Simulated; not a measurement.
# LiSi: from a guess to a relaxed structure, part 3 of 3

Where does this trial cell of LiSi go when cell and atoms are let free?

DFT PBE, scalar-relativistic, plane waves, PAW. The steps go on from the part before.

### Step 4. Full relaxation

The end of the coarse run is made exact in the group found at a tolerance of 0.06 Å and reduced to its primitive cell, now 4 atoms.

File input.yaml:

```yaml
crystal:
  lattice:
    - [2.0353001047, -4.6275033263, 0.0]
    - [2.0353001047, 4.6275033263, 0.0]
    - [0.0, 0.0, 3.69638958]
  atoms:
    - { symbol: Li, position: [0.1376924787, 0.8623075213, 0.25] }
    - { symbol: Li, position: [0.8623075213, 0.1376924787, 0.75] }
    - { symbol: Si, position: [0.5763826276, 0.4236173724, 0.75] }
    - { symbol: Si, position: [0.4236173724, 0.5763826276, 0.25] }
basis:
  ecutwfc: 420
kpoints:
  mp_grid: { grid: [12, 12, 12] }
hamiltonian:
  xc: pbe
scf:
  occupations: { method: gaussian, width: 0.1 }
output:
  forces: true
  stress: true
  eigenvalues: true
relax:
  adjacent_minimum: "off"
  f_tol: 0.01
  max_steps: 80
  cell: { stress_tol: 0.05 }
```

Run with:

```bash
$ dft run input.yaml --threads 1 --pin off --max-ram 2560MiB --backend cpu --events-out ev --progress --plain --runs-dir out
```

What it wrote:

```text
Warning: RAYON_NUM_THREADS=1 ignored (pool sized by the plan → 1); use --threads N
Engine: dft, aarch64-unknown-linux-gnu
Pseudopotentials: kind: paw
Pseudopotential: Li, paw, valence charge 3, recommended cutoff 420 eV (normal), Li.paw
Pseudopotential: Si, paw, valence charge 4, recommended cutoff 420 eV (normal), Si.paw
Functional definition: PBE
  parameter kappa = 0.804
  parameter beta = 0.06672455060314922
  exchange = pbe_x(kappa = kappa, mu = beta*pi^2/3)
  correlation = pbe_c(beta = beta)
Crystal: 4 atoms, lattice volume = 69.628 Å³
Basis set: ecut = 420 eV, 1357 PW (Γ), exchange–correlation on 72×72×50 points (8 copies of the dense FFT grid, shifted against one another)
Bands: 11, of which v1, the nominal top of the filled ones, is band 7 counted from 1 (6 counted from 0)
Symmetry: 8 space group operations
Space group: Cmcm (ITA 63), of the structure as read, at distance tolerance 4.1e-5 Å
k-points: 301 of 1728
Non-local potential: Li, projectors of the file, l = 0: 3, l = 1: 2, l = 2: 1
Non-local potential: Si, projectors of the file, l = 0: 2, l = 1: 2, l = 2: 2
PAW form: soft (Blöchl's): semilocal exchange-correlation on the pseudo side does not see the compensation charge
PAW one-centre angular grid: Li, 110 points (default); XC on 64 Gauss nodes
PAW one-centre angular grid: Si, 110 points (default); XC on 64 Gauss nodes
Initial density: superposition of atomic densities (neutral atoms: chi_scale 0, normalization atom), corrected by the library's trained network
Initial wavefunctions: pseudopotential atomic-orbital guess
Functional: x = pbe(κ = 0.804, μ = 0.2195149727645171), c = pbe(β = 0.06672455060314922)
SCF iter   1: F=—  HF=-1681.494367 eV  |F-HF|=—  |Δ(HF+E_count)|=         —  Δρ=1.66e-3  dr2=2.31e-3  ethr=1.77e-3  ⟨swp⟩=5.4  Hψ=23153  notcnv=0
preconditioner: auto → none  [metal: Δε(μ)=0.016 eV  Ē_g=7.348 eV  σ=0.100 eV  W_gap=0.09  n_scr=8 (ndim 8)  ℏωp=14.1 eV  f_vac=0.000  D(μ)=1.09/eV (n_scr^D=2)  sad-step TF]
SCF iter   2: F=—  HF=-1681.494291 eV  |F-HF|=—  |Δ(HF+E_count)|=   7.59e-5  Δρ=1.07e-3  dr2=1.13e-3  ethr=1.65e-5  ⟨swp⟩=1.0  Hψ=5725  notcnv=0  defer=1
SCF iter   3: F=—  HF=-1681.494229 eV  |F-HF|=—  |Δ(HF+E_count)|=   6.18e-5  Δρ=2.72e-4  dr2=1.37e-4  ethr=8.05e-6  ⟨swp⟩=2.0  Hψ=4553  notcnv=0  defer=1
SCF iter   4: F=—  HF=-1681.494186 eV  |F-HF|=—  |Δ(HF+E_count)|=   4.28e-5  Δρ=9.82e-5  dr2=9.36e-6  ethr=9.78e-7  ⟨swp⟩=2.2  Hψ=4309  notcnv=0  defer=1
SCF iter   5: F=—  HF=-1681.494164 eV  |F-HF|=—  |Δ(HF+E_count)|=   2.19e-5  Δρ=2.35e-5  dr2=6.32e-7  ethr=6.69e-8  ⟨swp⟩=2.0  Hψ=4620  notcnv=0  defer=1
SCF iter   6: F=—  HF=-1681.494164 eV  |F-HF|=—  |Δ(HF+E_count)|=   1.44e-7  Δρ=1.03e-5  dr2=1.41e-7  ethr=7.14e-10  ⟨swp⟩=5.2  Hψ=14540  notcnv=0
SCF iter   7: F=-1681.494164 eV  HF=-1681.494164 eV  |F-HF|=5.07e-10  |Δ(HF+E_count)|=   4.75e-8  Δρ=7.29e-7  dr2=7.82e-10  ethr=7.14e-10  ⟨swp⟩=4.3  Hψ=11371  notcnv=0
SCF 1 converged in 7 iterations: F = -1681.494164 eV  dr2 = 7.82e-10
relax step   1: F+E_penalty+E_count = -1681.49416408 eV  Δ(F+E_penalty+E_count) = +0.000e0 eV  max|allowed force component| = 1.124e-2 eV/Å  Δτ_max = 0.0000 Å  P = -0.136 GPa  Ω = 69.628 Å³  (7 SCF iters, dr2 threshold 1.00e-7 eV, accepted)
Crystal: 4 atoms, lattice volume = 69.141 Å³
Basis set: ecut = 420 eV, 1349 PW (Γ), exchange–correlation on 72×72×50 points (8 copies of the dense FFT grid, shifted against one another)
Initial density: handed on by an earlier stage of this run
Initial wavefunctions: those handed on with the density
iter 1 solved again at ethr=8.64e-7 eV; its pass at ethr=3.10e-3 eV (dr2=1.21e-4 eV) is discarded
SCF iter   1: F=—  HF=-1681.496530 eV  |F-HF|=—  |Δ(HF+E_count)|=         —  Δρ=4.24e-4  dr2=1.39e-4  ethr=8.64e-7  ⟨swp⟩=2.1  Hψ=25732  notcnv=0
preconditioner: auto → none  [metal: Δε(μ)=0.008 eV  Ē_g=7.358 eV  σ=0.100 eV  W_gap=0.04  n_scr=8 (ndim 8)  ℏωp=14.1 eV  f_vac=0.000  D(μ)=1.05/eV (n_scr^D=2)]
SCF iter   2: F=—  HF=-1681.496497 eV  |F-HF|=—  |Δ(HF+E_count)|=   3.28e-5  Δρ=1.84e-4  dr2=1.76e-5  ethr=8.64e-7  ⟨swp⟩=2.0  Hψ=4524  notcnv=0
SCF iter   3: F=—  HF=-1681.496502 eV  |F-HF|=—  |Δ(HF+E_count)|=   5.04e-6  Δρ=7.60e-5  dr2=2.64e-6  ethr=1.26e-7  ⟨swp⟩=2.1  Hψ=4533  notcnv=0
SCF iter   4: F=-1681.496503 eV  HF=-1681.496503 eV  |F-HF|=3.26e-8  |Δ(HF+E_count)|=   1.13e-6  Δρ=1.12e-5  dr2=5.88e-8  ethr=2.86e-9  ⟨swp⟩=6.0  Hψ=17000  notcnv=0
SCF 2 converged in 4 iterations: F = -1681.496503 eV  dr2 = 5.88e-8
relax step   2: F+E_penalty+E_count = -1681.49650336 eV  Δ(F+E_penalty+E_count) = -2.339e-3 eV  max|allowed force component| = 2.404e-2 eV/Å  Δτ_max = 0.0059 Å  P = -0.005 GPa  Ω = 69.141 Å³  energy of the carried Pulay correction = +3.864e-5 eV  (4 SCF iters, dr2 threshold 4.00e-7 eV, accepted)
Crystal: 4 atoms, lattice volume = 68.968 Å³
Basis set: ecut = 420 eV, 1341 PW (Γ), exchange–correlation on 72×72×50 points (8 copies of the dense FFT grid, shifted against one another)
iter 1 solved again at ethr=6.98e-7 eV; its pass at ethr=3.10e-3 eV (dr2=9.78e-5 eV) is discarded
SCF iter   1: F=—  HF=-1681.496750 eV  |F-HF|=—  |Δ(HF+E_count)|=         —  Δρ=2.92e-4  dr2=8.82e-5  ethr=6.98e-7  ⟨swp⟩=2.0  Hψ=25347  notcnv=0
preconditioner: auto → none  [metal: Δε(μ)=0.033 eV  Ē_g=7.362 eV  σ=0.100 eV  W_gap=0.19  n_scr=8 (ndim 8)  ℏωp=14.1 eV  f_vac=0.000  D(μ)=0.99/eV (n_scr^D=2)]
SCF iter   2: F=—  HF=-1681.496720 eV  |F-HF|=—  |Δ(HF+E_count)|=   3.05e-5  Δρ=1.14e-4  dr2=6.44e-6  ethr=6.30e-7  ⟨swp⟩=2.0  Hψ=4371  notcnv=0
SCF iter   3: F=—  HF=-1681.496722 eV  |F-HF|=—  |Δ(HF+E_count)|=   1.98e-6  Δρ=5.67e-5  dr2=1.27e-6  ethr=4.60e-8  ⟨swp⟩=2.2  Hψ=4661  notcnv=0
SCF iter   4: F=-1681.496723 eV  HF=-1681.496723 eV  |F-HF|=2.47e-9  |Δ(HF+E_count)|=   9.37e-7  Δρ=7.91e-6  dr2=4.20e-8  ethr=6.71e-10  ⟨swp⟩=3.2  Hψ=13311  notcnv=0
SCF 3 converged in 4 iterations: F = -1681.496723 eV  dr2 = 4.20e-8
relax step   3: F+E_penalty+E_count = -1681.49672265 eV  Δ(F+E_penalty+E_count) = -2.193e-4 eV  max|allowed force component| = 8.029e-3 eV/Å  Δτ_max = 0.0063 Å  P = +0.047 GPa  Ω = 68.968 Å³  energy of the carried Pulay correction = +5.249e-5 eV  (4 SCF iters, dr2 threshold 9.40e-8 eV, accepted)
Crystal: 4 atoms, lattice volume = 69.050 Å³
iter 1 solved again at ethr=2.56e-7 eV; its pass at ethr=3.10e-3 eV (dr2=3.58e-5 eV) is discarded
SCF iter   1: F=—  HF=-1681.496777 eV  |F-HF|=—  |Δ(HF+E_count)|=         —  Δρ=1.45e-4  dr2=3.67e-5  ethr=2.56e-7  ⟨swp⟩=1.4  Hψ=22685  notcnv=0
preconditioner: auto → none  [metal: Δε(μ)=0.020 eV  Ē_g=7.360 eV  σ=0.100 eV  W_gap=0.11  n_scr=8 (ndim 8)  ℏωp=14.1 eV  f_vac=0.000  D(μ)=1.02/eV (n_scr^D=2)]
SCF iter   2: F=—  HF=-1681.496748 eV  |F-HF|=—  |Δ(HF+E_count)|=   2.82e-5  Δρ=3.95e-5  dr2=1.26e-6  ethr=2.56e-7  ⟨swp⟩=2.0  Hψ=4377  notcnv=0
SCF iter   3: F=—  HF=-1681.496748 eV  |F-HF|=—  |Δ(HF+E_count)|=   2.50e-7  Δρ=1.57e-5  dr2=1.18e-7  ethr=9.01e-9  ⟨swp⟩=2.1  Hψ=4639  notcnv=0
SCF iter   4: F=-1681.496748 eV  HF=-1681.496748 eV  |F-HF|=4.59e-9  |Δ(HF+E_count)|=   1.22e-8  Δρ=4.61e-6  dr2=7.50e-9  ethr=2.56e-10  ⟨swp⟩=4.1  Hψ=10640  notcnv=0
SCF 4 converged in 4 iterations: F = -1681.496748 eV  dr2 = 7.50e-9
relax step   4: F+E_penalty+E_count = -1681.49674825 eV  Δ(F+E_penalty+E_count) = -2.561e-5 eV  max|allowed force component| = 3.748e-3 eV/Å  Δτ_max = 0.0030 Å  P = -0.003 GPa  Ω = 69.050 Å³  energy of the carried Pulay correction = +4.594e-5 eV  (4 SCF iters, dr2 threshold 3.59e-8 eV, accepted)
Initial wavefunctions: pseudopotential atomic-orbital guess (no wavefunctions were taken with the density)
iter 1 solved again at ethr=8.65e-8 eV; its pass at ethr=3.10e-3 eV (dr2=1.21e-5 eV) is discarded
SCF iter   1: F=—  HF=-1681.496728 eV  |F-HF|=—  |Δ(HF+E_count)|=         —  Δρ=1.86e-5  dr2=1.56e-8  ethr=8.65e-8  ⟨swp⟩=2.9  Hψ=31548  notcnv=0
preconditioner: auto → none  [metal: Δε(μ)=0.024 eV  Ē_g=7.360 eV  σ=0.100 eV  W_gap=0.13  n_scr=8 (ndim 8)  ℏωp=14.1 eV  f_vac=0.000  D(μ)=1.02/eV (n_scr^D=2)]
SCF iter   2: F=—  HF=-1681.496714 eV  |F-HF|=—  |Δ(HF+E_count)|=   1.45e-5  Δρ=9.30e-6  dr2=4.11e-9  ethr=1.12e-10  ⟨swp⟩=2.0  Hψ=5441  notcnv=0
SCF iter   3: F=—  HF=-1681.496715 eV  |F-HF|=—  |Δ(HF+E_count)|=   5.07e-7  Δρ=2.05e-6  dr2=1.12e-9  ethr=2.94e-11  ⟨swp⟩=2.0  Hψ=4822  notcnv=0
SCF iter   4: F=-1681.496715 eV  HF=-1681.496715 eV  |F-HF|=5.66e-11  |Δ(HF+E_count)|=   2.32e-8  Δρ=1.99e-7  dr2=2.92e-11  ethr=1.00e-12  ⟨swp⟩=3.3  Hψ=13224  notcnv=0
SCF 5 converged in 4 iterations: F = -1681.496715 eV  dr2 = 2.92e-11
relax step   5: F+E_penalty+E_count = -1681.49671454 eV  Δ(F+E_penalty+E_count) = +3.371e-5 eV  max|allowed force component| = 3.742e-3 eV/Å  Δτ_max = 0.0000 Å  P = -0.003 GPa  Ω = 69.050 Å³  stress off target by 2.00e-2 GPa  SCF on the basis re-selected at this cell (its energy is not comparable with the rows above)  (4 SCF iters)
basis re-selected at this cell: Δ(F+E_penalty+E_count) = +3.371e-5 eV, ΔP = -0.001 GPa vs the last step (what re-selecting the basis moved, of the pressure what is left beyond the Pulay correction that the steps carried, after the strain that the cell walked since its last selection, with what the two solves' SCF thresholds leave and, on support functions, any second-order correction that the steps lacked; it is no measure of the basis error at this ecutwfc). This SCF's stress stands 2.00e-2 GPa from its target on what of the cell is left free (relax.cell.stress_tol is 5.00e-2 GPa) and its largest allowed force component is 3.74e-3 eV/Å (relax.f_tol is 1.00e-2 eV/Å): within both
SCF converged after 4 iterations
Free energy (F): -1681.496715 eV
Harris-Foulkes:  -1681.496715 eV  (|F-HF|=5.66e-11)
Internal energy: -1681.491627 eV  (E = F + TS)
E sigma→0 (E₀):  -1681.494171 eV
Entropy (-TS):   -0.005087 eV (-1.272 meV/atom)
Fermi energy:    4.203380 eV
--- Per-component energies (eV) ---
  E_band       = -163.905062
  E_kinetic    = 122.246728
  E_local      = -292.665651  (includes V_loc(G=0)·N_el)
  E_nonlocal   = -14.096641
  E_hartree    = 85.391706
  E_xc         = -131.179417
  E_vxc        = -120.205978  (∫ρ·V_xc dr)
  E_paw        = -1067.162431  (= ΣΔE_a)
  E_vpaw       = -29.966975  (= ΣTr[D̂ρ^β])
  E_aug_tail   = 0.000034  (compensation charges beyond the density's cutoff)
  E_ewald      = -384.025955
  E_smearing   = -0.005087  (= −TS)
  E_closure    = 0.000000  (closes the sum)
  Σ components = -1681.496715   (vs F -1681.496715, Δ=0.00e0)
--- Forces (eV/Å), atoms counted from 1 ---
  atom   1  Li     0.00000000    -0.00374238     0.00000000
  atom   2  Li     0.00000000     0.00374238     0.00000000
  atom   3  Si     0.00000000    -0.00194593     0.00000000
  atom   4  Si     0.00000000     0.00194593     0.00000000
  max |Σ_I F_I| component: 2.17e-19 eV/Å
--- Stress (GPa, compression-positive) ---
        0.003841       0.000000       0.000000
        0.000000      -0.020003       0.000000
        0.000000       0.000000       0.005777
  P = ⅓ Tr σ = -0.0035 GPa (-0.035 kbar)
--- Band table (eV; the first three rows and the last of 301) ---
  k-point 0: bands = ["-41.5260", "-41.5183", "-5.9967", "0.5506", "2.1257", "2.8072", "3.2540", "6.2262", "6.3863", "7.1170", "9.7207"]
  k-point 1: bands = ["-41.5258", "-41.5184", "-5.9280", "0.4642", "2.1753", "2.4159", "3.3217", "6.4413", "6.8720", "7.1463", "9.3308"]
  k-point 2: bands = ["-41.5253", "-41.5187", "-5.7224", "0.0379", "1.9425", "2.3179", "3.5244", "6.5937", "7.2005", "8.2336", "8.5608"]
  k-point 300: bands = ["-41.5215", "-41.5215", "-3.3364", "-3.3364", "1.2061", "1.2061", "5.1655", "5.1655", "8.7370", "8.7370", "10.6449"]
--- Relaxed structure (4 steps of the walk, 4 accepted, 1 SCFs on fresh bases) ---
  F+E_penalty+E_count = -1681.49671454 eV   max|allowed force component| = 3.742e-3 eV/Å   (the final SCF, on the basis selected at the relaxed cell)
  cell:  # Å, volume = 69.0496 Å³
    - [2.0030161022837807, -4.655106599989762, 0.0]
    - [2.0030161022837807, 4.655106599989762, 0.0]
    - [0.0, 0.0, 3.7026899813766136]
  atoms:
    - { symbol: Li, position: [0.13868459534852812, 0.8613154046514717, 0.24999999999999994] }
    - { symbol: Li, position: [0.8613154046514717, 0.13868459534852812, 0.7499999999999999] }
    - { symbol: Si, position: [0.5759554579805584, 0.42404454201944153, 0.7499999999999999] }
    - { symbol: Si, position: [0.42404454201944153, 0.5759554579805584, 0.24999999999999994] }
```

Run time: 69 s. Hardware: 1 thread of Arm Neoverse V2, shared host; peak memory 0.52 GiB.

Step by step:

| step | E - E(step 1) (eV/cell) | largest force component (eV/Å) | pressure (GPa) | volume (Å³) |
| --- | --- | --- | --- | --- |
| 1 | 0.0000 | 0.0112 | -0.14 | 69.63 |
| 2 | -0.0023 | 0.0240 | 0.00 | 69.14 |
| 3 | -0.0026 | 0.0080 | 0.05 | 68.97 |
| 4 | -0.0026 | 0.0037 | 0.00 | 69.05 |
| 5 | -0.0026 | 0.0037 | 0.00 | 69.05 |

Step 1 is the start. Step 5 repeats the geometry before it on a plane-wave basis chosen anew for that cell, so its energy need not be comparable with the rows above.

Lengths and angles in the start's conventional setting:

|  | before | after | change |
| --- | --- | --- | --- |
| a (Å) | 4.071 | 4.006 | -1.6 % |
| b (Å) | 9.255 | 9.310 | +0.6 % |
| c (Å) | 3.696 | 3.703 | +0.2 % |
| volume (Å³/atom) | 17.41 | 17.26 | -0.8 % |
| shortest distance (Å) | 2.327 | 2.330 | +0.1 % |
| space group (0.01 Å) | Cmcm | Cmcm | same |

The run keeps the 8 symmetry operations of the start, so it could not have lowered the symmetry.

### Step 5. Changed: xc r2scan, chi_scale 0.0, dr2_threshold 1.0e-09, ecutwfc left out

File input.yaml:

```yaml
crystal:
  lattice:
    - [2.0030161023, -4.6551066, 0.0]
    - [2.0030161023, 4.6551066, 0.0]
    - [0.0, 0.0, 3.7026899814]
  atoms:
    - { symbol: Li, position: [0.1386845953, 0.8613154047, 0.25] }
    - { symbol: Li, position: [0.8613154047, 0.1386845953, 0.75] }
    - { symbol: Si, position: [0.575955458, 0.424044542, 0.75] }
    - { symbol: Si, position: [0.424044542, 0.575955458, 0.25] }
kpoints:
  mp_grid: { grid: [12, 12, 12] }
hamiltonian:
  xc: r2scan
scf:
  occupations: { method: gaussian, width: 0.1 }
  initial_density: { chi_scale: 0.0 }
  convergence: { dr2_threshold: 1.0e-09 }
output:
  forces: true
  eigenvalues: true
  stress: true
```

Run with:

```bash
$ dft run input.yaml --threads 1 --pin off --max-ram 2560MiB --backend cpu --events-out ev --progress --plain --runs-dir out
```

What it wrote, shortened:

```text
Warning: output.stress: scf.convergence.dr2_threshold = 1e-9 eV is looser than the 4e-10 eV advised for a printed stress (1e-10 eV for each atom of the cell: 4). What an SCF threshold leaves in a stress goes as its square root, and in the free energy as the threshold itself, and one [...]
Warning: RAYON_NUM_THREADS=1 ignored (pool sized by the plan → 1); use --threads N
[...]
[... 1 set-up line as earlier in the session ...]
Pseudopotential: Li, paw, valence charge 3, recommended cutoff 500 eV (meta_gga), Li.paw
Pseudopotential: Si, paw, valence charge 4, recommended cutoff 500 eV (meta_gga), Si.paw
[...]
--- Forces (eV/Å), atoms counted from 1 ---
  atom   1  Li     0.00000000    -0.00074994     0.00000000
  atom   2  Li     0.00000000     0.00074994     0.00000000
  atom   3  Si     0.00000000     0.24227145     0.00000000
  atom   4  Si     0.00000000    -0.24227145     0.00000000
[...]
--- Stress (GPa, compression-positive) ---
        0.427659       0.000000       0.000000
        0.000000      -0.403260       0.000000
        0.000000       0.000000      -0.491600
  P = ⅓ Tr σ = -0.1557 GPa (-1.557 kbar)
--- Band table (eV; the first three rows and the last of 301) ---
  k-point 0: bands = ["-43.1263", "-43.1186", "-6.5877", "0.3536", "2.0199", "2.6777", "3.1247", "6.4161", "6.5361", "7.4493", "10.0413"]
[...]
```

Run time: 45 s. Hardware: 1 thread of Arm Neoverse V2, shared host; peak memory 0.74 GiB.

| run | ending | energy change | pressure (GPa) | gap (eV) | force (eV/Å) | cycles | time |
| --- | --- | --- | --- | --- | --- | --- | --- |
| step 4 | converged | - | 0.0 | 0.00 | 0.00 | - | 69 s |
| variant | converged | not comparable | -0.2 | 0.00 | 0.24 | 8 | 45 s |

Total energies don't compare across a change of functional; the largest force goes from 0.00 to 0.24 eV/Å. The cutoff changed too.

### Step 6. What came out

What follows sums up all 3 parts. Changes of volume or cell count from the first structure of part 1.

| quantity | value |
| --- | --- |
| symmetry at the end (tolerance 0.05 Å) | space group Cmcm (No. 63) |
| conventional cell | a = 4.006 Å, b = 9.310 Å, c = 3.703 Å, α = 90.00°, β = 90.00°, γ = 90.00° |
| volume | 17.26 Å³/atom |
| energy over the elements | -0.13 eV/atom |
| gap on the mesh | none (metal) |

In words: The symmetry goes from space group Pnma (No. 62) to space group Cmcm (No. 63), and the volume per atom grows by 21.3 % from the first guess. It lies below the elements, which doesn't yet make it stable: competing phases were not computed in this session. No finished test with a distortion of lower symmetry is shown, so the end may be a saddle point.
